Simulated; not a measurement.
**C: random displacements**

Aim: for C, see what random moves of the atoms cost.

Method: DFT PBE, scalar-relativistic, plane waves, PAW.

2 further runs of the same task are left out: 1 that didn't finish, 1 set aside as unsound or not needed.

**1. The system as given**

Symmetry: Fd-3m, No. 227, cubic system. The conventional cell has a = 3.567 Å, b = 3.567 Å, c = 3.567 Å, α = 90.00°, β = 90.00°, γ = 90.00°. C (site symmetry -43m) is surrounded by 4 C at 1.54 Å.

Coordinates:

```cif
data_structure
_symmetry_space_group_name_H-M 'P 1'
_symmetry_Int_Tables_number 1
_cell_length_a 3.5668
_cell_length_b 3.5668
_cell_length_c 3.5668
_cell_angle_alpha 90.000
_cell_angle_beta 90.000
_cell_angle_gamma 90.000
_cell_volume 45.38
loop_
_atom_site_label
_atom_site_type_symbol
_atom_site_fract_x
_atom_site_fract_y
_atom_site_fract_z
_atom_site_occupancy
C1 C 0.50000 0.00000 0.00000 1
C2 C 0.00000 0.50000 0.00000 1
C3 C 0.00000 0.00000 0.50000 1
C4 C 0.50000 0.50000 0.50000 1
C5 C 0.75000 0.75000 0.75000 1
C6 C 0.25000 0.25000 0.75000 1
C7 C 0.25000 0.75000 0.25000 1
C8 C 0.75000 0.25000 0.25000 1
```

The cell is taken as given, not relaxed at this level.

**2. The reference cell**

The cell is repeated 4 times, 8 atoms in all. Reference values: F = -2006.4622 eV; pressure 1.76 GPa; largest force 0.000 eV/Å; gap on the mesh 4.16 eV. It was computed beforehand with the settings of the runs below.

**3. Next: random displacements**

All atoms are moved at random with no net shift, in some cells together with a random strain.

**4. rms move = 0.267 Å**

Input file input.yaml:

```yaml
crystal:
  lattice:
    - [3.5643737524, -0.0178038605, 0.0339329658]
    - [0.0178038605, -3.5681127924, 0.0233344104]
    - [-0.0339329658, 0.0233344104, -3.5995835766]
  atoms:
    - { symbol: C, position: [0.4562818003, -0.0255264912, 0.0296626772] }
    - { symbol: C, position: [0.0710680036, 0.4765913988, -0.0197200784] }
    - { symbol: C, position: [-0.0755835694, -0.0662930172, 0.4912049515] }
    - { symbol: C, position: [0.5477018806, 0.5341485323, 0.5092605555] }
    - { symbol: C, position: [0.697494823, 0.8334549677, 0.7945957474] }
    - { symbol: C, position: [0.2066230846, 0.2284723481, 0.7395123553] }
    - { symbol: C, position: [0.285099883, 0.7590100934, 0.2019989607] }
    - { symbol: C, position: [0.8113140945, 0.260142168, 0.2534848308] }
basis:
  ecutwfc: 420
kpoints:
  mp_grid: { grid: [6, 6, 6] }
hamiltonian:
  xc: pbe
scf:
  occupations: { method: gaussian, width: 0.05 }
output:
  forces: true
  stress: true
  eigenvalues: true
```

Run with:

```sh
$ dft run input.yaml --threads 2 --pin off --max-ram 5120MiB --backend cpu --events-out ev --progress --plain --runs-dir out
```

The log of the run (excerpt; [...] marks lines left out):

```text
Warning: RAYON_NUM_THREADS=2 ignored (pool sized by the plan → 2); use --threads N
[...]
Pseudopotentials: kind: paw
Pseudopotential: C, paw, valence charge 4, recommended cutoff 420 eV (normal), C.paw
Functional definition: PBE
[...]
Crystal: 8 atoms, lattice volume = 45.773 Å³
Basis set: ecut = 420 eV, 905 PW (Γ), exchange–correlation on 48×48×50 points (8 copies of the dense FFT grid, shifted against one another)
Bands: 24, of which v1, the nominal top of the filled ones, is band 16 counted from 1 (15 counted from 0)
Symmetry: 1 space group operations
Space group: P1 (ITA 1), of the structure as read, at distance tolerance 3.6e-5 Å
k-points: 112 of 216 (time reversal used)
[...]
SCF iter   1: F=—  HF=-1994.609003 eV  |F-HF|=—  |Δ(HF+E_count)|=         —  Δρ=1.15e-2  dr2=6.17e-2  ethr=1.77e-3  ⟨swp⟩=6.2  Hψ=13067  notcnv=0  defer=20
[...]
SCF iter   7: F=-1994.600821 eV  HF=-1994.600821 eV  |F-HF|=5.64e-9  |Δ(HF+E_count)|=   4.73e-8  Δρ=6.29e-6  dr2=2.26e-8  ethr=3.13e-10  ⟨swp⟩=10.1  Hψ=11971  notcnv=0
[...]
SCF converged after 7 iterations
Free energy (F): -1994.600821 eV
[...]
E sigma→0 (E₀):  -1994.600565 eV
Entropy (-TS):   -0.000512 eV (-0.064 meV/atom)
Fermi energy:    14.588229 eV
[...]
--- Forces (eV/Å), atoms counted from 1 ---
  atom   1  C      8.28289096   -18.33316613     8.63686063
  atom   2  C     -7.08683978    -2.53394656    -5.20929186
  atom   3  C      7.30697109    -8.54939542    -0.13418152
  atom   4  C     -3.13132726     2.73710651     1.43109090
  atom   5  C      5.10663852    11.03614010     7.69309793
  atom   6  C      5.44374140     1.31572493     3.98730994
  atom   7  C    -10.91492621    15.04043808   -14.58302276
  atom   8  C     -5.00714988    -0.71293050    -1.82193335
[...]
--- Stress (GPa, compression-positive) ---
       47.442759      -5.163954      19.890887
       -5.163943      53.644068     -13.094040
       19.890891     -13.094048      47.403185
  P = ⅓ Tr σ = 49.4967 GPa (494.967 kbar)
--- Band table (eV; the first three rows and the last of 112) ---
  k-point 0: bands = ["-8.7959", "-2.3362", "-1.6242", "-0.2779", "0.4830", "1.5954", "2.3729", "4.9307", "6.2374", "6.6904", "7.1510", "7.4956", "8.3502", "11.1442", "13.1783", "14.1039", "14.6969", "15.1373", "15.6798", "17.2538", "17.9453", "19.3232", "19.8050", "20.5200"]
[...]
```

It took 2.8 s on 2 threads of Intel Xeon 6975P-C (Granite Rapids), shared host; peak memory 0.42 GiB.

**5. Variant: dispersion d3bj**

Edit input.yaml of step 4 so:

```diff
@@ -20,2 +20,3 @@
   xc: pbe
+  dispersion: d3bj
 scf:
@@ -24,3 +25,3 @@
   forces: true
+  eigenvalues: true
   stress: true
-  eigenvalues: true
```

Run with:

```sh
$ dft run input.yaml --threads 2 --pin off --max-ram 5120MiB --backend cpu --events-out ev --progress --plain --runs-dir out
```

The log of the run (excerpt; [...] marks lines left out):

```text
Warning: RAYON_NUM_THREADS=2 ignored (pool sized by the plan → 2); use --threads N
[...]
Pseudopotentials: kind: paw
Pseudopotential: C, paw, valence charge 4, recommended cutoff 420 eV (normal), C.paw
Functional definition: PBE
[...]
Crystal: 8 atoms, lattice volume = 45.773 Å³
Basis set: ecut = 420 eV, 905 PW (Γ), exchange–correlation on 48×48×50 points (8 copies of the dense FFT grid, shifted against one another)
Bands: 24, of which v1, the nominal top of the filled ones, is band 16 counted from 1 (15 counted from 0)
Symmetry: 1 space group operations
Space group: P1 (ITA 1), of the structure as read, at distance tolerance 3.6e-5 Å
k-points: 112 of 216 (time reversal used)
[...]
SCF iter   1: F=—  HF=-1996.126135 eV  |F-HF|=—  |Δ(HF+E_count)|=         —  Δρ=1.15e-2  dr2=6.17e-2  ethr=1.77e-3  ⟨swp⟩=6.2  Hψ=13067  notcnv=0  defer=20
[...]
SCF iter   7: F=-1996.117952 eV  HF=-1996.117952 eV  |F-HF|=5.64e-9  |Δ(HF+E_count)|=   4.73e-8  Δρ=6.29e-6  dr2=2.26e-8  ethr=3.13e-10  ⟨swp⟩=10.1  Hψ=11971  notcnv=0
[...]
SCF converged after 7 iterations
Free energy (F): -1996.117952 eV
[...]
E sigma→0 (E₀):  -1996.117697 eV
Entropy (-TS):   -0.000512 eV (-0.064 meV/atom)
Fermi energy:    14.588229 eV
[...]
--- Forces (eV/Å), atoms counted from 1 ---
  atom   1  C      8.28389282   -18.33321584     8.63764458
  atom   2  C     -7.08480828    -2.53002701    -5.21021434
  atom   3  C      7.30536774    -8.55204802    -0.13461206
  atom   4  C     -3.13012673     2.73720314     1.43178627
  atom   5  C      5.10370437    11.03540330     7.69705513
  atom   6  C      5.44264522     1.31349906     3.98681216
  atom   7  C    -10.91425549    15.04302502   -14.58361261
  atom   8  C     -5.00642081    -0.71386864    -1.82492921
[...]
--- Stress (GPa, compression-positive) ---
       42.137375      -5.146462      19.861404
       -5.146451      48.338056     -13.106109
       19.861408     -13.106116      42.088646
  P = ⅓ Tr σ = 44.1880 GPa (441.880 kbar)
--- Band table (eV; the first three rows and the last of 112) ---
[... band rows left out ...]
[...]
```

Run time: 2.7 s. Hardware: 2 threads of Intel Xeon 6975P-C (Granite Rapids), shared host; peak memory 0.42 GiB.

```tsv
run	ending	energy change	pressure (GPa)	gap (eV)	force (eV/Å)	cycles	time
step 4	converged	0	49.5	0.00	23.62	7	2.8 s
variant	converged	-189.6 meV/atom (offset of the dispersion model)	44.2	0.00	23.62	7	2.7 s
```

Changing the dispersion term moves the energy by -189.6 meV/atom, and the pressure goes from 49.5 to 44.2 GPa. The dispersion term adds attraction between atoms and pulls the pressure down.

**6. Point rms move = 0.037 Å**

Input file input.yaml:

```yaml
crystal:
  lattice:
    - [3.5280030798, -0.013604862, 0.0048835476]
    - [0.013604862, -3.5018256252, 0.056621017]
    - [-0.0048835476, 0.056621017, -3.5733448994]
  atoms:
    - { symbol: C, position: [0.4998981554, 0.0025190649, -0.000374765] }
    - { symbol: C, position: [0.0102735716, 0.5097532121, 0.0027937772] }
    - { symbol: C, position: [-0.0113450707, 0.0044471216, 0.5056796588] }
    - { symbol: C, position: [0.4964801838, 0.4935046125, 0.4936416749] }
    - { symbol: C, position: [0.7548596926, 0.7560555211, 0.7517636628] }
    - { symbol: C, position: [0.260246939, 0.2481188859, 0.7455469273] }
    - { symbol: C, position: [0.2423257383, 0.7461208497, 0.2490371692] }
    - { symbol: C, position: [0.74726079, 0.2394807322, 0.2519118948] }
basis:
  ecutwfc: 420
kpoints:
  mp_grid: { grid: [6, 6, 6] }
hamiltonian:
  xc: pbe
scf:
  occupations: { method: gaussian, width: 0.05 }
output:
  forces: true
  stress: true
  eigenvalues: true
```

Run with:

```sh
$ dft run input.yaml --threads 2 --pin off --max-ram 5120MiB --backend cpu --events-out ev --progress --plain --runs-dir out
```

The log of the run (excerpt; [...] marks lines left out):

```text
Warning: RAYON_NUM_THREADS=2 ignored (pool sized by the plan → 2); use --threads N
[...]
Pseudopotentials: kind: paw
Pseudopotential: C, paw, valence charge 4, recommended cutoff 420 eV (normal), C.paw
Functional definition: PBE
[...]
Crystal: 8 atoms, lattice volume = 44.135 Å³
Basis set: ecut = 420 eV, 865 PW (Γ), exchange–correlation on 48×48×48 points (8 copies of the dense FFT grid, shifted against one another)
Bands: 24, of which v1, the nominal top of the filled ones, is band 16 counted from 1 (15 counted from 0)
Symmetry: 1 space group operations
Space group: P1 (ITA 1), of the structure as read, at distance tolerance 3.5e-5 Å
k-points: 112 of 216 (time reversal used)
[...]
SCF iter   1: F=—  HF=-2006.003917 eV  |F-HF|=—  |Δ(HF+E_count)|=         —  Δρ=2.10e-3  dr2=4.08e-4  ethr=1.77e-3  ⟨swp⟩=5.6  Hψ=13055  notcnv=0  defer=10
[...]
SCF iter   6: F=-2006.005046 eV  HF=-2006.005046 eV  |F-HF|=1.69e-10  |Δ(HF+E_count)|=   1.29e-9  Δρ=1.47e-6  dr2=3.43e-10  ethr=1.16e-11  ⟨swp⟩=5.4  Hψ=9108  notcnv=0
[...]
SCF converged after 6 iterations
Free energy (F): -2006.005046 eV
[...]
E sigma→0 (E₀):  -2006.005046 eV
Fermi energy:    15.951200 eV
[...]
--- Forces (eV/Å), atoms counted from 1 ---
  atom   1  C     -0.15424346     0.95306809     0.04839431
  atom   2  C     -1.75133635     2.09649401     1.14404601
  atom   3  C      1.77502242     0.84203935     0.60501513
  atom   4  C      0.73858471    -1.02696369    -0.80677832
  atom   5  C     -0.89646297     1.26671397     0.09302830
  atom   6  C     -1.54326327    -0.79688289    -0.71794811
  atom   7  C      1.34552269    -1.21980876    -0.86833000
  atom   8  C      0.48617357    -2.11466379     0.50256866
[...]
--- Stress (GPa, compression-positive) ---
       17.986268       3.103004      -3.042271
        3.103004      25.413006      18.737310
       -3.042270      18.737308       6.898106
  P = ⅓ Tr σ = 16.7658 GPa (167.658 kbar)
--- Band table (eV; the first three rows and the last of 112) ---
[... band rows left out ...]
[...]
```

Wall time 2.4 s (2 threads of Intel Xeon 6975P-C (Granite Rapids), shared host); peak memory 0.41 GiB.

**7. Changed: xc_grid 3, mp_grid.shift [0.5, 0.5, 0.5], pseudopotentials.kind nc**

Edit input.yaml of step 6 so:

```diff
@@ -16,6 +16,8 @@
   ecutwfc: 420
+  xc_grid: 3
 kpoints:
-  mp_grid: { grid: [6, 6, 6] }
+  mp_grid: { grid: [6, 6, 6], shift: [0.5, 0.5, 0.5] }
 hamiltonian:
   xc: pbe
+  pseudopotentials: { kind: nc }
 scf:
@@ -24,3 +26,3 @@
   forces: true
+  eigenvalues: true
   stress: true
-  eigenvalues: true
```

Run with:

```sh
$ dft run input.yaml --threads 2 --pin off --max-ram 5120MiB --backend cpu --events-out ev --progress --plain --runs-dir out
```

The log of the run (excerpt; [...] marks lines left out):

```text
Warning: basis.ecutwfc = 420 eV is below the records' recommended 1115.666836 eV, and the density's cutoff is lower with it unless basis.ecutrho_ratio is high enough to keep the records' density cutoff: compare with a run at a higher cutoff
Warning: RAYON_NUM_THREADS=2 ignored (pool sized by the plan → 2); use --threads N
[...]
Pseudopotentials: kind: nc
Pseudopotential: C, nc, valence charge 4, recommended cutoff 1115.666836 eV (normal), C.nc.paw
Functional definition: PBE
[...]
Crystal: 8 atoms, lattice volume = 44.135 Å³
Basis set: ecut = 420 eV, 865 PW (Γ), exchange–correlation on 72×72×72 points (27 copies of the dense FFT grid, shifted against one another)
Bands: 24, of which v1, the nominal top of the filled ones, is band 16 counted from 1 (15 counted from 0)
Symmetry: 1 space group operations
Space group: P1 (ITA 1), of the structure as read, at distance tolerance 3.5e-5 Å
k-points: 108 of 216 (time reversal used)
[...]
SCF iter   1: F=—  HF=-1296.960447 eV  |F-HF|=—  |Δ(HF+E_count)|=         —  Δρ=1.45e-1  dr2=5.38e0  ethr=3.10e-3  ⟨swp⟩=6.1  Hψ=14029  notcnv=0
[...]
SCF iter   6: F=-1295.332874 eV  HF=-1295.332874 eV  |F-HF|=1.25e-7  |Δ(HF+E_count)|=   3.66e-7  Δρ=2.56e-5  dr2=9.71e-8  ethr=3.13e-10  ⟨swp⟩=10.5  Hψ=15837  notcnv=0
[...]
SCF converged after 6 iterations
Free energy (F): -1295.332874 eV
[...]
E sigma→0 (E₀):  -1295.332874 eV
Fermi energy:    16.418368 eV
[...]
--- Forces (eV/Å), atoms counted from 1 ---
  atom   1  C      0.12601753     0.69791639     0.15801032
  atom   2  C     -1.20844743     1.57566783     1.01890095
  atom   3  C      1.46884978     0.69617095     0.51958271
  atom   4  C      0.68832944    -0.70833225    -0.57976635
  atom   5  C     -0.79144944     0.92742174    -0.01557534
  atom   6  C     -1.32437950    -0.69254579    -0.61892112
  atom   7  C      0.91278820    -0.84457189    -0.71758414
  atom   8  C      0.12825435    -1.65170751     0.23534930
[...]
--- Stress (GPa, compression-positive) ---
       34.898693       2.212312      -1.151540
        2.212312      41.989993      15.687423
       -1.151540      15.687423      25.090411
  P = ⅓ Tr σ = 33.9930 GPa (339.930 kbar)
--- Band table (eV; the first three rows and the last of 108) ---
[... band rows left out ...]
[...]
```

Wall time 2.1 s (2 threads of Intel Xeon 6975P-C (Granite Rapids), shared host); peak memory 0.34 GiB.

```tsv
run	ending	energy change	pressure (GPa)	gap (eV)	force (eV/Å)	cycles	time
step 6	converged	-	16.8	3.63	2.96	6	2.4 s
variant	converged	not comparable	34.0	3.38	2.23	6	2.1 s
```

Total energies don't compare across a change of potentials; the pressure goes from 16.8 to 34.0 GPa, the gap on the mesh goes from 3.63 to 3.38 eV and the largest force goes from 2.96 to 2.23 eV/Å. The numerical grids and k-point mesh changed too. The cutoff is far under what these potentials recommend, so these values carry a basis error that can be large.

(Part 1 of 2 ends here.)
